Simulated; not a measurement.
# Cu(PH3)(vinyl) (C2H6CuP): single points with varied inputs

Aim: run Cu(PH3)(vinyl) (C2H6CuP) under a spread of inputs, and see what each costs and gives.

Program: an electronic-structure code, Gaussian basis. Level of theory: the settings change from run to run. These are calculated values, not measurements.

### Step 1. The relaxed structure

The structure was relaxed beforehand with r2SCAN-D4/def2-SVP.

10 atoms, charge 0, spin multiplicity 1.

Atoms are counted from 1 here; the program's logs count them from 0.

Bond lengths: Cu1–P2 2.184 Å, Cu1–C6 1.891 Å, P2–H3 1.423 Å, P2–H4 1.423 Å, P2–H5 1.423 Å, C6–C7 1.348 Å, C6–H8 1.105 Å, C7–H9 1.099 Å, C7–H10 1.102 Å. Angles: P2–Cu1–C6 179.9°, Cu1–P2–H3 120.3°, Cu1–P2–H4 119.8°, Cu1–P2–H5 120.2°, H3–P2–H4 97.0°, H3–P2–H5 97.0°, H4–P2–H5 97.0°, Cu1–C6–C7 124.9°, Cu1–C6–H8 120.8°, C7–C6–H8 114.3°, C6–C7–H9 122.6°, C6–C7–H10 122.9°, H9–C7–H10 114.5°.

### Step 2. PBE0/aug-cc-pVDZ

Set apart from the defaults: unrestricted orbitals.

in.yaml

```yaml
crystal:
  periodic: [false, false, false]
  atoms:
    - {symbol: Cu, position_ang: [-0.085236, -0.323335, 0.215738]}
    - {symbol: P, position_ang: [-0.084624, -0.309370, 2.399484]}
    - {symbol: H, position_ang: [1.121865, -0.073967, 3.116535]}
    - {symbol: H, position_ang: [-0.488254, -1.471545, 3.114157]}
    - {symbol: H, position_ang: [-0.892383, 0.621960, 3.110222]}
    - {symbol: C, position_ang: [-0.087031, -0.331318, -1.675697]}
    - {symbol: C, position_ang: [0.199055, 0.732884, -2.452456]}
    - {symbol: H, position_ang: [-0.334254, -1.250943, -2.236992]}
    - {symbol: H, position_ang: [0.463400, 1.715936, -2.037128]}
    - {symbol: H, position_ang: [0.187463, 0.689698, -3.553884]}
basis:
  gaussian: {orbitals: aug-cc-pVDZ}
magnetization: {spin_polarized: true, initial_magnetization: 0}
hamiltonian: {xc: {name: PBE0}}
```

Launch:

```console
$ dft run in.yaml --threads 4 --pin off --events-out ev --progress --plain --max-ram 3916MiB
```

What it wrote:

```text
Functional definition: PBE0
  name "PBE0"
  cite "Adamo & Barone, J. Chem. Phys. 110, 6158 (1999) doi:10.1063/1.478522"
  cite "Perdew, Burke & Ernzerhof, Phys. Rev. Lett. 77, 3865 (1996) doi:10.1103/PhysRevLett.77.3865"
  parent pbe
  parameter a = 0.25
  parameter kappa = 0.804
  parameter beta = 0.06672455060314922
  exchange = (1 - a)*pbe_x(kappa = kappa, mu = beta*pi^2/3) + a*exact_x
  correlation = pbe_c(beta = beta)
1875 factors; their error is unknown
mean field evaluation 1: about -56078.6758 eV, gradient 5.1e1 eV
mean field evaluation 2: about -55646.7903 eV, gradient 4.1e2 eV
mean field evaluation 4: about -56087.3747 eV, gradient 2.6e1 eV
mean field evaluation 8: about -56088.8325 eV, gradient 1.0e-1 eV
mean field evaluation 16: about -56089.0686 eV, gradient 3.2e-4 eV
mean field -56089.06858703 eV, -2061.2352520371 hartree, gradient 2.2e-5 eV, S^2 0.000000; 0 other end points of the search recorded, 0 dependent functions left out
reference -56089.06866440 eV, -2061.2352548804 hartree; 31, 31 occupied and 155, 155 virtual orbitals, 1875 factors
Total energy: -56089.06866440 eV, -2061.2352548804 hartree
```

Wall time 9.5 s (4 threads of Arm Neoverse V1, shared host); peak memory 0.84 GiB.

⟨S²⟩ 0.000.

### Step 3. CAM-B3LYP/def2-SVPD

This run has atoms shaken by 0.03 Å, density fitting with def2-universal-jkfit, the search for lower states set to full.

in.yaml

```yaml
crystal:
  periodic: [false, false, false]
  atoms:
    - {symbol: Cu, position_ang: [-0.070795, -0.301709, 0.209437]}
    - {symbol: P, position_ang: [-0.056692, -0.300370, 2.365659]}
    - {symbol: H, position_ang: [1.131798, -0.102802, 3.087947]}
    - {symbol: H, position_ang: [-0.452019, -1.417776, 3.092893]}
    - {symbol: H, position_ang: [-0.878909, 0.639591, 3.113300]}
    - {symbol: C, position_ang: [-0.042101, -0.351047, -1.703745]}
    - {symbol: C, position_ang: [0.210498, 0.717647, -2.400165]}
    - {symbol: H, position_ang: [-0.355334, -1.210172, -2.251555]}
    - {symbol: H, position_ang: [0.494457, 1.710822, -1.962465]}
    - {symbol: H, position_ang: [0.162161, 0.707097, -3.570022]}
basis:
  gaussian: {orbitals: def2-SVPD, fitting: {mean_field: def2-universal-jkfit}}
hamiltonian: {xc: {name: CAM-B3LYP}}
scf: {lower_state_search: full}
output: {forces: true}
```

Launched as before.

What it wrote, shortened:

```text
Functional definition: CAM-B3LYP
  name "CAM-B3LYP"
  cite "Yanai, Tew & Handy, Chem. Phys. Lett. 393, 51 (2004) doi:10.1016/j.cplett.2004.06.011"
  cite "Iikura, Tsuneda, Yanai & Hirao, J. Chem. Phys. 115, 3540 (2001) doi:10.1063/1.1383587"
  cite "Becke, Phys. Rev. A 38, 3098 (1988) doi:10.1103/PhysRevA.38.3098"
  cite "Lee, Yang & Parr, Phys. Rev. B 37, 785 (1988) doi:10.1103/PhysRevB.37.785"
  cite "Vosko, Wilk & Nusair, Can. J. Phys. 58, 1200 (1980) doi:10.1139/p80-159"
[...]
  # Exact exchange under (alpha + beta erf(omega r))/r, Becke's under what is left of 1/r.
[...]
650 factors; integrals over basis functions are off by at most 3.6e-1 eV
650 factors; integrals over basis functions are off by at most 2.3e-5 eV
[...]
mean field -56091.42879567 eV, -2061.3219881047 hartree, gradient 7.1e-5 eV, S^2 0.000000; 2 other end points of the search recorded, 0 dependent functions left out
[...]
Atom 0 at    -0.070795    -0.301709     0.209437 Å, force     0.070874    -0.207782    -0.575279 eV/Å
Atom 1 at    -0.056692    -0.300370     2.365659 Å, force    -0.520568     0.917136     0.948124 eV/Å
Atom 2 at     1.131798    -0.102802     3.087947 Å, force     0.284135     0.150234     0.009559 eV/Å
Atom 3 at    -0.452019    -1.417776     3.092893 Å, force    -0.238901    -0.598138     0.122893 eV/Å
Atom 4 at    -0.878909     0.639591     3.113300 Å, force     0.458711    -0.412407    -0.480939 eV/Å
Atom 5 at    -0.042101    -0.351047    -1.703745 Å, force    -0.490184    -0.901512     2.351479 eV/Å
Atom 6 at     0.210498     0.717647    -2.400165 Å, force     0.664029     2.593880    -3.230526 eV/Å
Atom 7 at    -0.355334    -1.210172    -2.251555 Å, force    -0.147343    -0.961342    -0.655749 eV/Å
Atom 8 at     0.494457     1.710822    -1.962465 Å, force    -0.166675    -0.772469    -0.362446 eV/Å
Atom 9 at     0.162161     0.707097    -3.570022 Å, force     0.085922     0.192401     1.872883 eV/Å
Dipole moment:    -0.038909    -0.052595     1.233950 e Å
```

Wall time 5 s (4 threads of Arm Neoverse V1, shared host).

Largest force 4.196 eV/Å, dipole 5.94 D.

### Step 4. LC-wPBE/def2-SVPD

Set apart from the defaults: density fitting with def2-universal-jkfit.

in.yaml

```yaml
crystal:
  periodic: [false, false, false]
  atoms:
    - {symbol: Cu, position_ang: [-0.085236, -0.323335, 0.215738]}
    - {symbol: P, position_ang: [-0.084624, -0.309370, 2.399484]}
    - {symbol: H, position_ang: [1.121865, -0.073967, 3.116535]}
    - {symbol: H, position_ang: [-0.488254, -1.471545, 3.114157]}
    - {symbol: H, position_ang: [-0.892383, 0.621960, 3.110222]}
    - {symbol: C, position_ang: [-0.087031, -0.331318, -1.675697]}
    - {symbol: C, position_ang: [0.199055, 0.732884, -2.452456]}
    - {symbol: H, position_ang: [-0.334254, -1.250943, -2.236992]}
    - {symbol: H, position_ang: [0.463400, 1.715936, -2.037128]}
    - {symbol: H, position_ang: [0.187463, 0.689698, -3.553884]}
basis:
  gaussian: {orbitals: def2-SVPD, fitting: {mean_field: def2-universal-jkfit}}
hamiltonian: {xc: {name: LC-wPBE}}
```

Launched as before.

What it wrote, shortened:

```text
Functional definition: LC-wPBE
  name "LC-wPBE"
  cite "Vydrov & Scuseria, J. Chem. Phys. 125, 234109 (2006) doi:10.1063/1.2409292"
  cite "Heyd & Scuseria, J. Chem. Phys. 120, 7274 (2004) doi:10.1063/1.1668634"
  cite "Ernzerhof & Perdew, J. Chem. Phys. 109, 3313 (1998) doi:10.1063/1.476928"
  cite "Perdew, Burke & Ernzerhof, Phys. Rev. Lett. 77, 3865 (1996) doi:10.1103/PhysRevLett.77.3865"
  parent pbe
[...]
650 factors; integrals over basis functions are off by at most 3.6e-1 eV
650 factors; integrals over basis functions are off by at most 1.2e-4 eV
[...]
mean field -56080.08275377 eV, -2060.9050287558 hartree, gradient 3.4e-5 eV, S^2 0.000000; 0 other end points of the search recorded, 0 dependent functions left out
reference -56080.08275378 eV, -2060.9050287562 hartree; 31, 31 occupied and 115, 115 virtual orbitals, 650 factors
Total energy: -56080.08275378 eV, -2060.9050287562 hartree
```

Wall time 2 s (4 threads of Arm Neoverse V1, shared host).

### Step 5. All runs side by side

```tsv
level	charge	multiplicity	geometry	functions	energy (eV)	time
PBE0/aug-cc-pVDZ	0	1	relaxed	186	-56089.069	9.5 s
CAM-B3LYP/def2-SVPD	0	1	shaken	146	-56091.429	5 s
LC-wPBE/def2-SVPD	0	1	relaxed	146	-56080.083	2 s
```

### Step 6. Summary of results

| quantity | value |
| --- | --- |
| runs | 3 |
| quickest | LC-wPBE/def2-SVPD, 2 s |
| slowest | PBE0/aug-cc-pVDZ, 9.5 s |
| spread of total energies, same state and geometry | 9.0 eV |

What this shows: Run time spans a factor of 5, from LC-wPBE/def2-SVPD to PBE0/aug-cc-pVDZ. The jobs differ in tasks and options as well as level. 
